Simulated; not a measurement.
**C₂H₆AlNOS: one molecule under many settings**

Aim: run C₂H₆AlNOS under a spread of inputs, and see what each costs and gives.

The runs use an electronic-structure code, Gaussian basis; the settings change from run to run.

### Step 1. The relaxed structure

The structure was relaxed beforehand with PBE0-D4 in a triple-zeta def2 set.

SMILES `[SH][Al]1[CH2]NC[O]1`, 12 atoms, charge 0, spin multiplicity 1.

Atoms are counted from 1 here; the program's logs count them from 0.

Bond lengths: S1–Al2 2.175 Å, S1–H7 1.346 Å, Al2–C3 1.965 Å, Al2–O6 1.714 Å, C3–N4 1.481 Å, C3–H8 1.096 Å, C3–H9 1.090 Å, N4–C5 1.450 Å, N4–H10 1.013 Å, C5–O6 1.423 Å, C5–H11 1.093 Å, C5–H12 1.097 Å. Angles: Al2–S1–H7 91.6°, S1–Al2–C3 140.9°, S1–Al2–O6 123.1°, C3–Al2–O6 96.0°, Al2–C3–N4 98.0°, Al2–C3–H8 114.2°, Al2–C3–H9 118.0°, N4–C3–H8 109.8°, N4–C3–H9 110.0°, H8–C3–H9 106.5°, C3–N4–C5 112.1°, C3–N4–H10 109.1°, C5–N4–H10 108.8°, N4–C5–O6 113.5°, N4–C5–H11 108.4°, N4–C5–H12 108.7°, O6–C5–H11 109.3°, O6–C5–H12 108.4° and more.

### Step 2. wB97X/aug-cc-pVTZ

in.yaml reads:

```yaml
crystal:
  periodic: [false, false, false]
  atoms:
    - {symbol: S, position_ang: [0.981818, 3.214448, 0.263862]}
    - {symbol: Al, position_ang: [0.360421, 1.132193, 0.179466]}
    - {symbol: C, position_ang: [0.762616, -0.613155, 0.988084]}
    - {symbol: N, position_ang: [0.105575, -1.467363, -0.027285]}
    - {symbol: C, position_ang: [-1.050669, -0.822689, -0.618151]}
    - {symbol: O, position_ang: [-0.853530, 0.560513, -0.887347]}
    - {symbol: H, position_ang: [0.092624, 3.558136, -0.686178]}
    - {symbol: H, position_ang: [0.295604, -0.772519, 1.966177]}
    - {symbol: H, position_ang: [1.808795, -0.899520, 1.094856]}
    - {symbol: H, position_ang: [0.770647, -1.680929, -0.760432]}
    - {symbol: H, position_ang: [-1.297048, -1.340158, -1.548885]}
    - {symbol: H, position_ang: [-1.899753, -0.924158, 0.069730]}
basis:
  gaussian: {orbitals: aug-cc-pVTZ}
hamiltonian: {xc: {name: wB97X}}
output: {forces: true}
```

Started as:

```
$ dft run in.yaml --threads 4 --pin off --events-out ev --progress --plain --max-ram 10444MiB
```

The program printed:

```text
Functional definition: wB97X
  name "wB97X"
  cite "Chai & Head-Gordon, J. Chem. Phys. 128, 084106 (2008) doi:10.1063/1.2834918"
  cite "Becke, J. Chem. Phys. 107, 8554 (1997) doi:10.1063/1.475007"
  parameter omega = 0.3/bohr
  parameter cx = 0.157706
  parameter cx1 = 0.726479
  parameter cx2 = 1.04760
  parameter cx3 = -5.70635
  parameter cx4 = 13.2794
  parameter css1 = -4.33879
  parameter css2 = 18.2308
  parameter css3 = -31.7430
  parameter css4 = 17.2901
  parameter cos1 = 2.37031
  parameter cos2 = -11.3995
  parameter cos3 = 6.58405
  parameter cos4 = -3.78132
  # The coefficients of nought are those of the uniform gas.
  exchange = spin_sum(e_x_unif_sr(omega)*poly(b97_u_x, 1 - cx, cx1, cx2, cx3, cx4)) + cx*exact_x_sr(omega)
      + exact_x_lr(omega)
  correlation = spin_sum(e_c_pw_same_spin*poly(b97_u_same, 1, css1, css2, css3, css4))
      + integral(e_c_pw_opposite_spin*poly(b97_u_opposite, 1, cos1, cos2, cos3, cos4))
1900 factors; their error is unknown
658 factors; integrals over basis functions are off by at most 2.4e-5 eV
mean field evaluation 1: about -23135.9795 eV, gradient 6.5e1 eV
mean field evaluation 2: about -23135.9895 eV, gradient 6.9e1 eV
mean field evaluation 4: about -23144.3667 eV, gradient 3.7e0 eV
mean field evaluation 8: about -23144.3960 eV, gradient 8.6e-2 eV
mean field evaluation 16: about -23144.3953 eV, gradient 2.5e-4 eV
mean field -23144.39534781 eV, -850.5408411975 hartree, gradient 3.6e-5 eV, S^2 0.000000; 0 other end points of the search recorded, 0 dependent functions left out
the calculation of the forces begins
reference -23144.39529143 eV, -850.5408391253 hartree; 31, 31 occupied and 391, 391 virtual orbitals, 1900 factors
Total energy: -23144.39529143 eV, -850.5408391253 hartree
Atom 0 at     0.981818     3.214448     0.263862 Å, force    -0.079865    -0.032977    -0.068952 eV/Å
Atom 1 at     0.360421     1.132193     0.179466 Å, force     0.146748     0.123861     0.137457 eV/Å
Atom 2 at     0.762616    -0.613155     0.988084 Å, force     0.096583     0.138013     0.158694 eV/Å
Atom 3 at     0.105575    -1.467363    -0.027285 Å, force     0.118222    -0.097234    -0.129308 eV/Å
Atom 4 at    -1.050669    -0.822689    -0.618151 Å, force    -0.279415    -0.190284    -0.097387 eV/Å
Atom 5 at    -0.853530     0.560513    -0.887347 Å, force    -0.040025     0.021956    -0.081363 eV/Å
Atom 6 at     0.092624     3.558136    -0.686178 Å, force     0.064943     0.004017     0.062652 eV/Å
Atom 7 at     0.295604    -0.772519     1.966177 Å, force     0.037433    -0.011335    -0.073178 eV/Å
Atom 8 at     1.808795    -0.899520     1.094856 Å, force    -0.070076     0.000320    -0.002271 eV/Å
Atom 9 at     0.770647    -1.680929    -0.760432 Å, force    -0.067012    -0.014126     0.072159 eV/Å
Atom 10 at    -1.297048    -1.340158    -1.548885 Å, force     0.012201     0.040807     0.063830 eV/Å
Atom 11 at    -1.899753    -0.924158     0.069730 Å, force     0.060263     0.016982    -0.042332 eV/Å
Dipole moment:     0.152883    -0.059363     0.015849 e Å
```

Wall time 69 s (4 threads, shared host); peak memory 3 GiB.

Largest force 0.352 eV/Å, dipole 0.79 D.

### Step 3. r2SCAN/aug-pcseg-2

Changes to in.yaml since step 2:

```diff
@@ -16,4 +16,3 @@
 basis:
-  gaussian: {orbitals: aug-cc-pVTZ}
-hamiltonian: {xc: {name: wB97X}}
-output: {forces: true}
+  gaussian: {orbitals: aug-pcseg-2}
+hamiltonian: {xc: {name: r2SCAN}}
```

Same command.

The program printed:

```text
Functional definition: r2SCAN
  name "r2SCAN"
  cite "Furness, Kaplan, Ning, Perdew & Sun, J. Phys. Chem. Lett. 11, 8208 (2020) doi:10.1021/acs.jpclett.0c02405"
  cite "Furness, Kaplan, Ning, Perdew & Sun, J. Phys. Chem. Lett. 11, 9248 (2020) doi:10.1021/acs.jpclett.0c03077"
  parent r2scan
  parameter k0 = 0.174
  parameter k1 = 0.065
  parameter a1 = 4.9479
  exchange = r2scan_x(k0 = k0, k1 = k1, a1 = a1)
  correlation = r2scan_c
1791 factors; their error is unknown
mean field evaluation 1: about -23125.9051 eV, gradient 8.6e1 eV
mean field evaluation 2: about -23010.0010 eV, gradient 2.1e2 eV
mean field evaluation 4: about -23141.0230 eV, gradient 1.9e1 eV
mean field evaluation 8: about -23141.8477 eV, gradient 2.0e-1 eV
mean field evaluation 16: about -23141.7789 eV, gradient 8.2e-4 eV
mean field -23141.77893324 eV, -850.4446897356 hartree, gradient 5.9e-5 eV, S^2 0.000000; 0 other end points of the search recorded, 0 dependent functions left out
reference -23141.77896123 eV, -850.4446907639 hartree; 31, 31 occupied and 391, 391 virtual orbitals, 1791 factors
Total energy: -23141.77896123 eV, -850.4446907639 hartree
```

It took 28 s on 4 threads, shared host; peak memory 0.96 GiB.

### Step 4. CAM-B3LYP/STO-3G

Changes to in.yaml since step 3:

```diff
@@ -16,3 +16,4 @@
 basis:
-  gaussian: {orbitals: aug-pcseg-2}
-hamiltonian: {xc: {name: r2SCAN}}
+  gaussian: {orbitals: STO-3G}
+hamiltonian: {xc: {name: CAM-B3LYP}}
+output: {forces: true}
```

Same command.

The program printed:

```text
Functional definition: CAM-B3LYP
  name "CAM-B3LYP"
  cite "Yanai, Tew & Handy, Chem. Phys. Lett. 393, 51 (2004) doi:10.1016/j.cplett.2004.06.011"
  cite "Iikura, Tsuneda, Yanai & Hirao, J. Chem. Phys. 115, 3540 (2001) doi:10.1063/1.1383587"
  cite "Becke, Phys. Rev. A 38, 3098 (1988) doi:10.1103/PhysRevA.38.3098"
  cite "Lee, Yang & Parr, Phys. Rev. B 37, 785 (1988) doi:10.1103/PhysRevB.37.785"
  cite "Vosko, Wilk & Nusair, Can. J. Phys. 58, 1200 (1980) doi:10.1139/p80-159"
  parameter alpha = 0.19
  parameter beta = 0.46
  parameter omega = 0.33/bohr
  parameter ac = 0.81
  # Exact exchange under (alpha + beta erf(omega r))/r, Becke's under what is left of 1/r.
  exchange = (1 - alpha - beta)*b88_x + beta*b88_x_sr(omega) + alpha*exact_x + beta*exact_x_lr(omega)
  correlation = (1 - ac)*vwn5_c + ac*lyp_c
568 factors; integrals over basis functions are off by at most 5.9e-5 eV
229 factors; integrals over basis functions are off by at most 1.4e-6 eV
mean field evaluation 1: about -22862.1516 eV, gradient 3.2e1 eV
mean field evaluation 2: about -22862.7263 eV, gradient 3.3e1 eV
mean field evaluation 4: about -22865.6802 eV, gradient 1.0e0 eV
mean field evaluation 8: about -22865.6479 eV, gradient 1.3e-2 eV
mean field -22865.64787295 eV, -840.2970604382 hartree, gradient 3.7e-5 eV, S^2 0.000000; 0 other end points of the search recorded, 0 dependent functions left out
the calculation of the forces begins
reference -22865.64797424 eV, -840.2970641604 hartree; 31, 31 occupied and 13, 13 virtual orbitals, 568 factors
Total energy: -22865.64797424 eV, -840.2970641604 hartree
Atom 0 at     0.981818     3.214448     0.263862 Å, force    -0.380540    -1.641298     0.021551 eV/Å
Atom 1 at     0.360421     1.132193     0.179466 Å, force     0.230262     0.305993     0.391437 eV/Å
Atom 2 at     0.762616    -0.613155     0.988084 Å, force     0.294366     2.051853     0.135576 eV/Å
Atom 3 at     0.105575    -1.467363    -0.027285 Å, force    -0.075365    -2.214074     1.567837 eV/Å
Atom 4 at    -1.050669    -0.822689    -0.618151 Å, force    -0.792863     0.364559    -0.215393 eV/Å
Atom 5 at    -0.853530     0.560513    -0.887347 Å, force     0.426079     2.245042    -0.394008 eV/Å
Atom 6 at     0.092624     3.558136    -0.686178 Å, force    -0.113121     0.142697    -0.145905 eV/Å
Atom 7 at     0.295604    -0.772519     1.966177 Å, force    -0.212744    -0.051521     0.195443 eV/Å
Atom 8 at     1.808795    -0.899520     1.094856 Å, force     0.290497    -0.118655    -0.109600 eV/Å
Atom 9 at     0.770647    -1.680929    -0.760432 Å, force     1.205024    -0.324705    -1.319301 eV/Å
Atom 10 at    -1.297048    -1.340158    -1.548885 Å, force    -0.232950    -0.450098    -0.568072 eV/Å
Atom 11 at    -1.899753    -0.924158     0.069730 Å, force    -0.638645    -0.309794     0.440434 eV/Å
Dipole moment:     0.136371     0.138734    -0.074833 e Å
```

It took 2.5 s on 4 threads, shared host.

Largest force 2.714 eV/Å, dipole 1.00 D.

### Step 5. wB97X/pcseg-2

Set apart from the defaults: multiplicity 3, relativity set to scalar.

Changes to in.yaml since step 4:

```diff
@@ -16,4 +16,5 @@
 basis:
-  gaussian: {orbitals: STO-3G}
-hamiltonian: {xc: {name: CAM-B3LYP}}
+  gaussian: {orbitals: pcseg-2}
+magnetization: {spin_polarized: true, initial_magnetization: 2}
+hamiltonian: {xc: {name: wB97X}, pseudopotentials: {relativity: scalar}}
 output: {forces: true}
```

Launched as before.

The program printed:

```text
Functional definition: wB97X
  name "wB97X"
  cite "Chai & Head-Gordon, J. Chem. Phys. 128, 084106 (2008) doi:10.1063/1.2834918"
  cite "Becke, J. Chem. Phys. 107, 8554 (1997) doi:10.1063/1.475007"
  parameter omega = 0.3/bohr
  parameter cx = 0.157706
  parameter cx1 = 0.726479
  parameter cx2 = 1.04760
  parameter cx3 = -5.70635
  parameter cx4 = 13.2794
  parameter css1 = -4.33879
  parameter css2 = 18.2308
  parameter css3 = -31.7430
  parameter css4 = 17.2901
  parameter cos1 = 2.37031
  parameter cos2 = -11.3995
  parameter cos3 = 6.58405
  parameter cos4 = -3.78132
  # The coefficients of nought are those of the uniform gas.
  exchange = spin_sum(e_x_unif_sr(omega)*poly(b97_u_x, 1 - cx, cx1, cx2, cx3, cx4)) + cx*exact_x_sr(omega)
      + exact_x_lr(omega)
  correlation = spin_sum(e_c_pw_same_spin*poly(b97_u_same, 1, css1, css2, css3, css4))
      + integral(e_c_pw_opposite_spin*poly(b97_u_opposite, 1, cos1, cos2, cos3, cos4))
1456 factors; their error is unknown
347 factors; integrals over basis functions are off by at most 1.3e-5 eV
mean field evaluation 1: about -23167.4166 eV, gradient 4.9e1 eV
mean field evaluation 2: about -23150.0014 eV, gradient 8.0e1 eV
mean field evaluation 4: about -23178.5921 eV, gradient 3.9e0 eV
mean field evaluation 8: about -23178.7930 eV, gradient 7.1e-1 eV
mean field evaluation 16: about -23179.6351 eV, gradient 1.4e0 eV
mean field evaluation 32: about -23179.9850 eV, gradient 7.0e-6 eV
mean field -23179.98501842 eV, -851.8487374689 hartree, gradient 7.0e-6 eV, S^2 2.007520; 4 other end points of the search recorded, 0 dependent functions left out
the calculation of the forces begins
reference -23179.98499724 eV, -851.8487366905 hartree; 32, 30 occupied and 240, 242 virtual orbitals, 1456 factors
Total energy: -23179.98499724 eV, -851.8487366905 hartree
Relativity: scalar
Atom 0 at     0.981818     3.214448     0.263862 Å, force    -0.518712     0.755597     0.647521 eV/Å
Atom 1 at     0.360421     1.132193     0.179466 Å, force     2.665131     1.277513    -2.683877 eV/Å
Atom 2 at     0.762616    -0.613155     0.988084 Å, force    -0.843024    -4.382887     0.766972 eV/Å
Atom 3 at     0.105575    -1.467363    -0.027285 Å, force     2.148519     3.272715     1.356881 eV/Å
Atom 4 at    -1.050669    -0.822689    -0.618151 Å, force    -2.142558     0.928906    -0.737860 eV/Å
Atom 5 at    -0.853530     0.560513    -0.887347 Å, force    -1.155271    -1.828840     0.560393 eV/Å
Atom 6 at     0.092624     3.558136    -0.686178 Å, force     0.041570    -0.104128     0.157135 eV/Å
Atom 7 at     0.295604    -0.772519     1.966177 Å, force    -0.611295     0.176567     0.207653 eV/Å
Atom 8 at     1.808795    -0.899520     1.094856 Å, force    -0.153389     0.428424    -0.274515 eV/Å
Atom 9 at     0.770647    -1.680929    -0.760432 Å, force     0.352699    -0.313161    -0.130624 eV/Å
Atom 10 at    -1.297048    -1.340158    -1.548885 Å, force     0.094132    -0.018543     0.117556 eV/Å
Atom 11 at    -1.899753    -0.924158     0.069730 Å, force     0.122197    -0.192162     0.012764 eV/Å
Dipole moment:    -0.493944    -1.109680     0.446677 e Å
```

Wall time 2.3 min (4 threads, shared host); peak memory 1.9 GiB.

Largest force 4.529 eV/Å, dipole 6.22 D, ⟨S²⟩ 2.008.

### Step 6. wB97X-V/x2c-TZVPPall

This run has multiplicity 3.

Changes to in.yaml since step 5:

```diff
@@ -16,5 +16,5 @@
 basis:
-  gaussian: {orbitals: pcseg-2}
+  gaussian: {orbitals: x2c-TZVPPall}
 magnetization: {spin_polarized: true, initial_magnetization: 2}
-hamiltonian: {xc: {name: wB97X}, pseudopotentials: {relativity: scalar}}
+hamiltonian: {xc: {name: wB97X-V}}
 output: {forces: true}
```

The command is unchanged.

The program printed:

```text
Functional definition: wB97X-V
  name "wB97X-V"
  cite "Mardirossian & Head-Gordon, Phys. Chem. Chem. Phys. 16, 9904 (2014) doi:10.1039/C3CP54374A"
  cite "Becke, J. Chem. Phys. 107, 8554 (1997) doi:10.1063/1.475007"
  cite "Vydrov & Van Voorhis, J. Chem. Phys. 133, 244103 (2010) doi:10.1063/1.3521275"
  parameter omega = 0.3/bohr
  parameter cx = 0.167
  parameter cx1 = 0.603
  parameter cx2 = 1.194
  parameter css0 = 0.556
  parameter css1 = -0.257
  parameter cos0 = 1.219
  parameter cos1 = -1.850
  parameter b = 6.0
  parameter c = 0.01
  exchange = spin_sum(e_x_unif_sr(omega)*poly(b97_u_x, 1 - cx, cx1, cx2)) + cx*exact_x_sr(omega) + exact_x_lr(omega)
  correlation = spin_sum(e_c_pw_same_spin*poly(b97_u_same, css0, css1))
      + integral(e_c_pw_opposite_spin*poly(b97_u_opposite, cos0, cos1)) + vv10(b, c)
1607 factors; their error is unknown
369 factors; integrals over basis functions are off by at most 9.1e-6 eV
mean field evaluation 1: about -23169.9670 eV, gradient 4.7e1 eV
mean field evaluation 2: about -23155.4886 eV, gradient 7.5e1 eV
mean field evaluation 4: about -23180.0062 eV, gradient 3.9e0 eV
mean field evaluation 8: about -23180.2382 eV, gradient 1.2e0 eV
mean field evaluation 16: about -23181.2967 eV, gradient 3.1e0 eV
mean field evaluation 32: about -23181.0807 eV, gradient 5.7e0 eV
mean field -23181.38971868 eV, -851.9003592511 hartree, gradient 1.2e-5 eV, S^2 2.006721; 4 other end points of the search recorded, 0 dependent functions left out
the calculation of the forces begins
reference -23181.38971838 eV, -851.9003592403 hartree; 32, 30 occupied and 260, 262 virtual orbitals, 1607 factors
Total energy: -23181.38971838 eV, -851.9003592403 hartree
Relativity: scalar
Atom 0 at     0.981818     3.214448     0.263862 Å, force    -0.443509     0.834643     0.716583 eV/Å
Atom 1 at     0.360421     1.132193     0.179466 Å, force     2.787418     1.285371    -2.721087 eV/Å
Atom 2 at     0.762616    -0.613155     0.988084 Å, force    -0.835932    -4.384652     0.828768 eV/Å
Atom 3 at     0.105575    -1.467363    -0.027285 Å, force     2.106403     3.100328     1.396847 eV/Å
Atom 4 at    -1.050669    -0.822689    -0.618151 Å, force    -2.172003     0.890603    -0.724842 eV/Å
Atom 5 at    -0.853530     0.560513    -0.887347 Å, force    -1.205755    -1.668381     0.489227 eV/Å
Atom 6 at     0.092624     3.558136    -0.686178 Å, force    -0.052325    -0.054215     0.096158 eV/Å
Atom 7 at     0.295604    -0.772519     1.966177 Å, force    -0.663737     0.176552     0.303164 eV/Å
Atom 8 at     1.808795    -0.899520     1.094856 Å, force    -0.066453     0.418342    -0.268641 eV/Å
Atom 9 at     0.770647    -1.680929    -0.760432 Å, force     0.425009    -0.323157    -0.208893 eV/Å
Atom 10 at    -1.297048    -1.340158    -1.548885 Å, force     0.073375    -0.066241     0.025074 eV/Å
Atom 11 at    -1.899753    -0.924158     0.069730 Å, force     0.047508    -0.209194     0.067640 eV/Å
Dipole moment:    -0.511113    -1.098273     0.446246 e Å
```

Run time: 2.5 min. Hardware: 4 threads, shared host; peak memory 2.1 GiB.

Largest force 4.540 eV/Å, dipole 6.20 D, ⟨S²⟩ 2.007.

### Step 7. r2SCAN50/STO-3G

Changes to in.yaml since step 6:

```diff
@@ -16,5 +16,3 @@
 basis:
-  gaussian: {orbitals: x2c-TZVPPall}
-magnetization: {spin_polarized: true, initial_magnetization: 2}
-hamiltonian: {xc: {name: wB97X-V}}
-output: {forces: true}
+  gaussian: {orbitals: STO-3G}
+hamiltonian: {xc: {name: r2SCAN50}}
```

Launched as before.

The program printed:

```text
Functional definition: r2SCAN50
  name "r2SCAN50"
  cite "Bursch, Neugebauer, Ehlert & Grimme, J. Chem. Phys. 156, 134105 (2022) doi:10.1063/5.0086040"
  cite "Furness, Kaplan, Ning, Perdew & Sun, J. Phys. Chem. Lett. 11, 8208 (2020) doi:10.1021/acs.jpclett.0c02405"
  cite "Furness, Kaplan, Ning, Perdew & Sun, J. Phys. Chem. Lett. 11, 9248 (2020) doi:10.1021/acs.jpclett.0c03077"
  parent r2scan
  parameter a = 0.5
  parameter k0 = 0.174
  parameter k1 = 0.065
  parameter a1 = 4.9479
  exchange = (1 - a)*r2scan_x(k0 = k0, k1 = k1, a1 = a1) + a*exact_x
  correlation = r2scan_c
568 factors; integrals over basis functions are off by at most 5.9e-5 eV
mean field evaluation 1: about -22863.2030 eV, gradient 2.9e1 eV
mean field evaluation 2: about -22864.4985 eV, gradient 2.5e1 eV
mean field evaluation 4: about -22866.2446 eV, gradient 8.0e-1 eV
mean field evaluation 8: about -22866.3323 eV, gradient 1.4e-2 eV
mean field -22866.33227721 eV, -840.3222118307 hartree, gradient 4.2e-5 eV, S^2 0.000000; 0 other end points of the search recorded, 0 dependent functions left out
reference -22866.33228101 eV, -840.3222119706 hartree; 31, 31 occupied and 13, 13 virtual orbitals, 568 factors
Total energy: -22866.33228101 eV, -840.3222119706 hartree
```

It took 2.1 s on 4 threads, shared host.

### Step 8. B97/ANO-RCC-VTZP

Set apart from the defaults: relativity set to scalar.

Changes to in.yaml since step 7:

```diff
@@ -16,3 +16,4 @@
 basis:
-  gaussian: {orbitals: STO-3G}
-hamiltonian: {xc: {name: r2SCAN50}}
+  gaussian: {orbitals: ANO-RCC-VTZP}
+hamiltonian: {xc: {name: B97}, pseudopotentials: {relativity: scalar}}
+output: {forces: true}
```

Same command.

The program printed:

```text
Functional definition: B97
  name "B97"
  cite "Becke, J. Chem. Phys. 107, 8554 (1997) doi:10.1063/1.475007"
  parameter cx = 0.1943
  parameter cx0 = 0.8094
  parameter cx1 = 0.5073
  parameter cx2 = 0.7481
  parameter css0 = 0.1737
  parameter css1 = 2.3487
  parameter css2 = -2.4868
  parameter cos0 = 0.9454
  parameter cos1 = 0.7471
  parameter cos2 = -4.5961
  exchange = spin_sum(e_x_unif_s*poly(b97_u_x, cx0, cx1, cx2)) + cx*exact_x
  correlation = spin_sum(e_c_pw_same_spin*poly(b97_u_same, css0, css1, css2))
      + integral(e_c_pw_opposite_spin*poly(b97_u_opposite, cos0, cos1, cos2))
1943 factors; their error is unknown
mean field evaluation 1: about -23175.3107 eV, gradient 7.4e1 eV
mean field evaluation 2: about -23140.2586 eV, gradient 1.4e2 eV
mean field evaluation 4: about -23186.6809 eV, gradient 1.0e1 eV
mean field evaluation 8: about -23186.9027 eV, gradient 3.4e-1 eV
mean field evaluation 16: about -23186.9419 eV, gradient 8.8e-4 eV
mean field -23186.94194725 eV, -852.1043998879 hartree, gradient 3.3e-5 eV, S^2 0.000000; 0 other end points of the search recorded, 0 dependent functions left out
the calculation of the forces begins
reference -23186.94199732 eV, -852.1044017276 hartree; 31, 31 occupied and 241, 241 virtual orbitals, 1943 factors
Total energy: -23186.94199732 eV, -852.1044017276 hartree
Relativity: scalar
Atom 0 at     0.981818     3.214448     0.263862 Å, force     0.102991     0.181508     0.054322 eV/Å
Atom 1 at     0.360421     1.132193     0.179466 Å, force     0.161602     0.066366     0.155213 eV/Å
Atom 2 at     0.762616    -0.613155     0.988084 Å, force     0.191659     0.099957     0.280228 eV/Å
Atom 3 at     0.105575    -1.467363    -0.027285 Å, force     0.100892    -0.364437    -0.048145 eV/Å
Atom 4 at    -1.050669    -0.822689    -0.618151 Å, force    -0.343822    -0.177135    -0.127421 eV/Å
Atom 5 at    -0.853530     0.560513    -0.887347 Å, force    -0.191481     0.193681    -0.248853 eV/Å
Atom 6 at     0.092624     3.558136    -0.686178 Å, force    -0.042725     0.046884    -0.053183 eV/Å
Atom 7 at     0.295604    -0.772519     1.966177 Å, force     0.001823    -0.010145     0.018462 eV/Å
Atom 8 at     1.808795    -0.899520     1.094856 Å, force     0.014797    -0.007777     0.008362 eV/Å
Atom 9 at     0.770647    -1.680929    -0.760432 Å, force     0.029783    -0.025018    -0.030226 eV/Å
Atom 10 at    -1.297048    -1.340158    -1.548885 Å, force    -0.010493    -0.001520    -0.010422 eV/Å
Atom 11 at    -1.899753    -0.924158     0.069730 Å, force    -0.015026    -0.002365     0.001663 eV/Å
Dipole moment:     0.150660    -0.084340     0.017208 e Å
```

Run time: 43 s. Hardware: 4 threads, shared host; peak memory 1.4 GiB.

Largest force 0.407 eV/Å, dipole 0.83 D.

[end of part 1 of 2]
